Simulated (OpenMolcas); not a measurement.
# Os⁴⁺ among point charges: CASSCF and CASPT2 levels and susceptibility

Aim: the splitting of the states of Os⁴⁺ in the field of 6 point charges, its lowest levels with spin-orbit coupling and its magnetic susceptibility.

Method: state-averaged CASSCF and CASPT2, spin-orbit coupling by RASSI with atomic mean-field integrals. Code: OpenMolcas 26.06.

## Step 1: The atom as given

| Item | Value |
| --- | --- |
| Species | Os⁴⁺ (osmium, Z = 76, 72 electrons) |
| Basis | ANO-RCC-VDZP [7s6p4d2f1g], 68 functions |
| Scalar Hamiltonian | DKH2, point nucleus |
| Inactive shells | 1s 2s 2p 3s 3p 3d 4s 4p 4d 4f 5s 5p |
| Active space | 4 electrons in 5 orbitals (5d) |
| Some configurations of this space | 5d⁴ |
| Orbitals | optimised for each spin and parity, averaged over all roots |

Outer shells as boxes (Hund's rule):

5d4
```
5d [↑ ][↑ ][↑ ][↑ ][  ]
```

The ion sits among 6 point charges of -1.5 e arranged as a tetragonal octahedron (D4h), 1.93 Å from the ion, with the axial distance 2.104 Å.

Each step is its own input file, run in one work folder so that later steps find the files of earlier ones. Labels, J, g values, rates, χT and fits are worked out afterwards by a script from the matrices that RASSI stores. The input lists half of the charges; inversion (Group=XYZ) makes the rest.

## Step 2: One- and two-electron integrals

File a.inp:

```
&GATEWAY
Coord
1

Os 0.0 0.0 0.0
Basis=ANO-RCC-VDZP
Group=XYZ
NoMove
AngMom=0.0 0.0 0.0
AMFI
XField
3 Angstrom 0
1.930000 0.000000 0.000000 -1.500000
0.000000 1.930000 0.000000 -1.500000
0.000000 0.000000 2.103700 -1.500000
&SEWARD
```

On the command line:

```sh
$ OMP_NUM_THREADS=1 MOLCAS_MEM=1689 MOLCAS_PROJECT=a pymolcas a.inp > a.log
```

The program printed:

```text
Basis set label: OS.ANO-RCC...7S6P4D2F1G.

      Electronic valence basis set:
      ------------------
      Associated Effective Charge  76.000000 au
      Associated Actual Charge     76.000000 au
      Nuclear Model: Point charge

      Shell  nPrim  nBasis  Cartesian Spherical Contaminant
         s      24       7        X
         p      21       6        X
         d      15       4                 X
         f      11       2                 X
         g       4       1                 X
                  Relativistic Douglas-Kroll-Hess integrals:
                    - DKH order of Hamiltonian: 2
                    - DKH order of Properties : 0
                  Atomic mean-field integrals
```

## Step 3: Reference wave functions, quintets of even parity, 5 roots

File a.inp:

```
&RASSCF
FileOrb=start.orb
Symmetry=1
Spin=5
nActEl=4 0 0
Inactive=15 19
Ras2=5 0
CIRoot=5 5 1
SDav=5
CIMx=300
Iter=120 100
PrWF=0.3
OrbListing=Nothing
MaxOrb=0
>>> COPY $Project.JobIph JOB001
```

start.orb holds the contracted functions of the basis, ordered by shell, or the orbitals of the step before.

The program printed, shortened:

```text
[...]
      Number of active orbitals                  5
[...]
      Spin quantum number                      2.0
[...]
      Active orbitals                            5   0
[...]
      Number of CSFs                             5
      Number of root(s) required                 5
[...]
      Convergence after  9 iterations
[...]
      Natural orbitals and occupation numbers for root  1
      sym 1:   1.000000   1.000000  -0.000000   1.000000   1.000000
      Natural orbitals and occupation numbers for root  2
      sym 1:   1.000000   1.000000  -0.000000   1.000000   1.000000
      Natural orbitals and occupation numbers for root  3
      sym 1:   0.000000   1.000000   1.000000   1.000000   1.000000
::    RASSCF root number  1 Total energy: -17243.91672694
::    RASSCF root number  2 Total energy: -17243.89213491
::    RASSCF root number  3 Total energy: -17243.87150554
::    RASSCF root number  4 Total energy: -17243.86009021
::    RASSCF root number  5 Total energy: -17243.86009021
```

## Step 4: CASSCF: triplets of even parity, 45 roots

File a.inp:

```
&RASSCF
FileOrb=start.orb
Symmetry=1
Spin=3
nActEl=4 0 0
Inactive=15 19
Ras2=5 0
CIRoot=45 45 1
SDav=45
CIMx=300
Iter=120 100
PrWF=0.3
OrbListing=Nothing
MaxOrb=0
>>> COPY $Project.JobIph JOB002
```

The program printed, shortened:

```text
[...]
      Number of active orbitals                  5
[...]
      Spin quantum number                      1.0
[...]
      Active orbitals                            5   0
[...]
      Number of CSFs                            45
      Number of root(s) required                45
[...]
      Convergence after  7 iterations
[...]
      Natural orbitals and occupation numbers for root  1
      sym 1:   0.040711   1.917052   1.009957   0.987242   0.045037
      Natural orbitals and occupation numbers for root  2
      sym 1:   0.040711   1.917052   1.009957   0.987242   0.045037
      Natural orbitals and occupation numbers for root  3
      sym 1:   0.015530   1.799447   0.999965   0.999965   0.185093
::    RASSCF root number  1 Total energy: -17243.85725576
::    RASSCF root number  2 Total energy: -17243.85725576
::    RASSCF root number  3 Total energy: -17243.84837565
[...]
::    RASSCF root number 27 Total energy: -17243.75669813
::    RASSCF root number 28 Total energy: -17243.75669813
::    RASSCF root number 29 Total energy: -17243.75151519
::    RASSCF root number 30 Total energy: -17243.75060179
```

## Step 5: Reference wave functions, singlets of even parity, 50 roots

File a.inp:

```
&RASSCF
FileOrb=start.orb
Symmetry=1
Spin=1
nActEl=4 0 0
Inactive=15 19
Ras2=5 0
CIRoot=50 50 1
SDav=50
CIMx=300
Iter=120 100
PrWF=0.3
OrbListing=Nothing
MaxOrb=0
>>> COPY $Project.JobIph JOB003
```

The program printed, shortened:

```text
[...]
      Number of active orbitals                  5
[...]
      Spin quantum number                      0.0
[...]
      Active orbitals                            5   0
[...]
      Number of CSFs                            50
      Number of root(s) required                50
[...]
      Convergence after  7 iterations
[...]
      Natural orbitals and occupation numbers for root  1
      sym 1:   1.014358   0.071175   1.877524   0.980169   0.056774
      Natural orbitals and occupation numbers for root  2
      sym 1:   1.877524   0.071175   0.980169   0.056774   1.014358
      Natural orbitals and occupation numbers for root  3
      sym 1:   1.635238   0.514822   1.635238   0.112743   0.101959
::    RASSCF root number  1 Total energy: -17243.81578782
::    RASSCF root number  2 Total energy: -17243.81578782
::    RASSCF root number  3 Total energy: -17243.81497242
[...]
::    RASSCF root number 27 Total energy: -17243.71140376
::    RASSCF root number 28 Total energy: -17243.70693769
::    RASSCF root number 29 Total energy: -17243.70520500
::    RASSCF root number 30 Total energy: -17243.70520500
```

## Step 6: State interaction with spin-orbit coupling

File a.inp:

```
&RASSI
NrOfJobIphs=3 5 45 50
1 2 3 4 5
1 2 3 4 5 6 7 8 9 10 11 12 13 14 15 16 17 18 19 20 21 22 23 24 25 26 27
28 29 30 31 32 33 34 35 36 37 38 39 40 41 42 43 44 45
1 2 3 4 5 6 7 8 9 10 11 12 13 14 15 16 17 18 19 20 21 22 23 24 25 26 27
28 29 30 31 32 33 34 35 36 37 38 39 40 41 42 43 44 45 46 47 48 49 50
IphNames
JOB001
JOB002
JOB003
EJob
SpinOrbit
DIPRint=1.0
SOCoupling=1000.0
Subsets=2
Property=9
'ANGMOM' 1 'ANGMOM' 2 'ANGMOM' 3 'MLTPL  1' 1 'MLTPL  1' 2 'MLTPL  1' 3
'AMFI' 1 'AMFI' 2 'AMFI' 3
SOProperty=3
'ANGMOM' 1 'ANGMOM' 2 'ANGMOM' 3
```

The program printed:

```text
SPIN-FREE ENERGIES:
  (Shifted by EMIN (a.u.) =     -17243.9167269419)

 SF State       Relative EMIN(au)   Rel lowest level(eV)    D:o, cm**(-1)      L_eff

     1             0.0000000000        0.0000000000              0.0000         2.0
     2             0.0245920362        0.6691833965           5397.3281         2.0
     3             0.0452214050        1.2305371179           9924.9512         2.0
     4             0.0566367274        1.5411638657          12430.3249         2.0
     5             0.0566367274        1.5411638657          12430.3249         2.0
     6             0.0594711834        1.6182933432          13052.4161         4.0
     7             0.0594711843        1.6182933669          13052.4163         4.0
     8             0.0683512967        1.8599335360          15001.3757         4.2
     9             0.0865087821        2.3540238835          18986.4831         4.8
    10             0.0921810109        2.5083730908          20231.3934         3.5
    11             0.0939429211        2.5563171105          20618.0880         4.6
    12             0.0961629745        2.6167278422          21105.3334         3.8
    13             0.0961629758        2.6167278781          21105.3337         3.8
    14             0.1008619439        2.7445933138          22136.6380         3.8
    15             0.1008619446        2.7445933332          22136.6381         3.8
    51             0.1009391173        2.7466933087          22153.5756         5.0
    52             0.1009391173        2.7466933087          22153.5756         5.0
    53             0.1017545223        2.7688816075          22332.5363         5.3
    16             0.1033289485        2.8117239285          22678.0829         3.0
    17             0.1057452427        2.8774746420          23208.3982         4.0
    54             0.1102220229        2.9992940377          24190.9378         4.7
    55             0.1113446850        3.0298432288          24437.3337         5.5
    18             0.1140302810        3.1029220201          25026.7539         4.3
    19             0.1254988500        3.4149976799          27543.8138         3.5
    56             0.1258250912        3.4238751570          27615.4155         4.0
    20             0.1280503918        3.4844286712          28103.8125         4.5
    21             0.1311119659        3.5677383445          28775.7504         3.9
    22             0.1311119659        3.5677383445          28775.7504         3.9
    23             0.1312081239        3.5703549376          28796.8546         3.8
    24             0.1318727533        3.5884404252          28942.7239         4.3
    57             0.1319346341        3.5901242870          28956.3052         5.1
    58             0.1319346341        3.5901242870          28956.3052         5.1
    26             0.1334746722        3.6320308600          29294.3045         4.0
    25             0.1334746722        3.6320308600          29294.3045         4.0
    59             0.1354095133        3.6846805683          29718.9530         5.6
    60             0.1385063495        3.7689497747          30398.6300         4.7
    27             0.1417565505        3.8573922491          31111.9667         4.3
    28             0.1417565505        3.8573922491          31111.9667         4.3
    61             0.1435661830        3.9066348588          31509.1351         5.4
    62             0.1445998429        3.9347621772          31735.9972         5.1
Eigenvalues of complex Hamiltonian:
   -----------------------------------
  (Shifted by EMIN (a.u.) =     -17243.9167269419)

 SO State       Relative EMIN(au)   Rel lowest level(eV)    D:o, cm**(-1)     J-value

     1            -0.0419896732        0.0000000000              0.0000         1.0
     2            -0.0289387017        0.3551350285           2864.3572         1.4
     3            -0.0205292505        0.5839678529           4710.0184         1.6
     4            -0.0205292504        0.5839678556           4710.0184         1.6
     5            -0.0134625699        0.7762620271           6260.9755         2.0
     6            -0.0049362900        1.0082739236           8132.2776         2.0
     7            -0.0019070900        1.0907026553           8797.1102         2.0
     8            -0.0019070899        1.0907026562           8797.1102         2.0
     9             0.0087905787        1.3818010483          11144.9771         1.9
    10             0.0105015541        1.4283590611          11520.4928         2.1
    11             0.0234473923        1.7806332661          14361.7758         2.3
    12             0.0234473923        1.7806332642          14361.7758         2.3
    13             0.0258027033        1.8447245422          14878.7068         2.2
    14             0.0291987040        1.9371344278          15624.0428         2.0
    15             0.0297792524        1.9529319567          15751.4585         1.8
    16             0.0313306299        1.9951470868          16091.9465         3.3
    17             0.0321253102        2.0167714415          16266.3587         2.9
    18             0.0321253103        2.0167714425          16266.3587         2.9
    19             0.0342594182        2.0748434786          16734.7412         3.4
    20             0.0364898303        2.1355360835          17224.2601         3.2
    21             0.0372223681        2.1554694530          17385.0336         2.7
    22             0.0393561977        2.2135339125          17853.3550         3.3
    23             0.0393561978        2.2135339170          17853.3551         3.3
    24             0.0413493163        2.2677694321          18290.7940         3.0
    25             0.0429719872        2.3119245576          18646.9291         2.6
    26             0.0429719872        2.3119245577          18646.9291         2.6
    27             0.0501679481        2.5077366303          20226.2600         3.1
    28             0.0501821572        2.5081232785          20229.3785         2.9
    29             0.0501821576        2.5081232894          20229.3786         2.9
    30             0.0536342856        2.6020604783          20987.0331         3.3
    31             0.0537559519        2.6053711877          21013.7358         2.6
    32             0.0556355624        2.6565179943          21426.2626         3.4
    33             0.0601204879        2.7785590344          22410.5900         3.0
    34             0.0601204880        2.7785590373          22410.5900         3.0
    35             0.0686209718        3.0098689837          24276.2305         3.8
    36             0.0686209719        3.0098689878          24276.2306         3.8
    37             0.0715307779        3.0890488419          24914.8592         4.3
    38             0.0756152000        3.2001916311          25811.2862         3.9
    39             0.0756152001        3.2001916339          25811.2862         3.9
    40             0.0781178212        3.2682914213          26360.5481         2.1
    41             0.0817931122        3.3683011854          27167.1812         2.8
Weights of the five most important spin-orbit-free states for each spin-orbit state.

 SO State  Total energy (au)           Spin-free states, spin, and weights
 -------------------------------------------------------------------------------------------------------
    1        -0.041990       1 2.0  0.3829    2 2.0  0.0884    3 2.0  0.0814    6 1.0  0.0626    7 1.0  0.0626
    2        -0.028939       1 2.0  0.6859    3 2.0  0.1187    6 1.0  0.0455    7 1.0  0.0455   15 1.0  0.0178
    3        -0.020529       1 2.0  0.6285    2 2.0  0.0972    6 1.0  0.0631    4 2.0  0.0422    3 2.0  0.0419
    4        -0.020529       1 2.0  0.6285    2 2.0  0.0972    7 1.0  0.0631    5 2.0  0.0422    3 2.0  0.0419
    5        -0.013463       1 2.0  0.8474    2 2.0  0.0250    4 2.0  0.0212    5 2.0  0.0212    7 1.0  0.0161
    6        -0.004936       2 2.0  0.4230    1 2.0  0.3148    8 1.0  0.0574    5 2.0  0.0419    4 2.0  0.0419
    7        -0.001907       2 2.0  0.5257    1 2.0  0.2098    5 2.0  0.0651    4 2.0  0.0557    8 1.0  0.0476
    8        -0.001907       2 2.0  0.5257    1 2.0  0.2098    4 2.0  0.0651    5 2.0  0.0557    8 1.0  0.0476
    9         0.008791       2 2.0  0.7881    5 2.0  0.0371    4 2.0  0.0371    6 1.0  0.0267    7 1.0  0.0267
   10         0.010502       2 2.0  0.7833    1 2.0  0.0532    4 2.0  0.0269    5 2.0  0.0269    6 1.0  0.0212
   11         0.023447       3 2.0  0.4723    7 1.0  0.1108   16 1.0  0.0722   15 1.0  0.0583   52 0.0  0.0537
   12         0.023447       3 2.0  0.4723    6 1.0  0.1108   16 1.0  0.0722   14 1.0  0.0583   51 0.0  0.0537
```

Time for these steps: 20 s (1 thread of Arm Neoverse V2, shared host).

Spin-free states, with their symmetry labels:

| state | degeneracy | E (cm-1) | free-ion L (%) |
| --- | --- | --- | --- |
| 5B1 | 1 | 0 | D (100) |
| 5A1 | 1 | 5397 | D (100) |
| 5B2 | 1 | 9925 | D (100) |
| 5E | 2 | 12430 | D (100) |
| 3E | 2 | 13052 | H (47) |
| 3A2 | 1 | 15001 | H (58) |
| 3B1 | 1 | 18986 | H (81) |
| 3A2 | 1 | 20231 | P (37) |
| 3A1 | 1 | 20618 | H (66) |
| 3E | 2 | 21105 | F (40) |
| 3E | 2 | 22137 | H (49) |
| 1E | 2 | 22154 | I (47) |
| 1A1 | 1 | 22333 | I (72) |
| 3B1 | 1 | 22678 | F (71) |
| 3B2 | 1 | 23208 | F (54) |
| 1B2 | 1 | 24191 | G (60) |
| 1B1 | 1 | 24437 | I (79) |
| 3A1 | 1 | 25027 | G (70) |
| 3B1 | 1 | 27544 | G (39) |
| 1A1 | 1 | 27615 | G (41) |
| 3A2 | 1 | 28104 | H (64) |
| 3E | 2 | 28776 | G (51) |
| 3A1 | 1 | 28797 | G (87) |
| 3B2 | 1 | 28943 | H (49) |

With spin-orbit coupling:

```json
{"E (cm-1)": "0.0", "Degeneracy": "1", "Label": "A1", "2S+1": "5", "g": ""}
{"E (cm-1)": "2864", "Degeneracy": "1", "Label": "A2", "2S+1": "5", "g": ""}
{"E (cm-1)": "4710", "Degeneracy": "2", "Label": "E", "2S+1": "5", "g": "0.00 0.00 0.76"}
{"E (cm-1)": "6261", "Degeneracy": "1", "Label": "B1", "2S+1": "5", "g": ""}
{"E (cm-1)": "8132", "Degeneracy": "1", "Label": "A1", "2S+1": "5", "g": ""}
{"E (cm-1)": "8797", "Degeneracy": "2", "Label": "E", "2S+1": "5", "g": "0.00 0.00 2.32"}
{"E (cm-1)": "11145", "Degeneracy": "1", "Label": "B2", "2S+1": "5", "g": ""}
{"E (cm-1)": "11520", "Degeneracy": "1", "Label": "B1", "2S+1": "5", "g": ""}
{"E (cm-1)": "14362", "Degeneracy": "2", "Label": "E", "2S+1": "5", "g": "0.00 0.00 4.27"}
{"E (cm-1)": "14879", "Degeneracy": "1", "Label": "B2", "2S+1": "5", "g": ""}
{"E (cm-1)": "15624", "Degeneracy": "1", "Label": "A2", "2S+1": "5", "g": ""}
{"E (cm-1)": "15751", "Degeneracy": "1", "Label": "A1", "2S+1": "5", "g": ""}
{"E (cm-1)": "16092", "Degeneracy": "1", "Label": "A1", "2S+1": "3", "g": ""}
{"E (cm-1)": "16266", "Degeneracy": "2", "Label": "E", "2S+1": "5", "g": "0.00 0.00 2.57"}
{"E (cm-1)": "16735", "Degeneracy": "1", "Label": "B2", "2S+1": "3", "g": ""}
{"E (cm-1)": "17224", "Degeneracy": "1", "Label": "B1", "2S+1": "3", "g": ""}
{"E (cm-1)": "17385", "Degeneracy": "1", "Label": "A2", "2S+1": "5", "g": ""}
{"E (cm-1)": "17853", "Degeneracy": "2", "Label": "E", "2S+1": "5", "g": "0.00 0.00 1.94"}
{"E (cm-1)": "18291", "Degeneracy": "1", "Label": "A1", "2S+1": "5", "g": ""}
{"E (cm-1)": "18647", "Degeneracy": "2", "Label": "E", "2S+1": "5", "g": "0.00 0.00 5.12"}
{"E (cm-1)": "20226", "Degeneracy": "1", "Label": "A2", "2S+1": "3", "g": ""}
{"E (cm-1)": "20229", "Degeneracy": "2", "Label": "E", "2S+1": "3", "g": "0.00 0.00 5.07"}
{"E (cm-1)": "20987", "Degeneracy": "1", "Label": "B1", "2S+1": "3", "g": ""}
{"E (cm-1)": "21014", "Degeneracy": "1", "Label": "A1", "2S+1": "3", "g": ""}
```

The table of states holds 24 of 76 computed; the rest, higher up, is left out. Principal g values are given for doublets only; a zero marks a field direction without first-order Zeeman splitting.

Powder χT (cm³ K/mol): 0.00 at 2 K, 0.00 at 5 K, 0.00 at 10 K, 0.01 at 20 K, 0.02 at 50 K, 0.04 at 100 K, 0.06 at 150 K, 0.08 at 200 K, 0.10 at 250 K, 0.12 at 300 K.

(Part 1 of 2 ends here.)
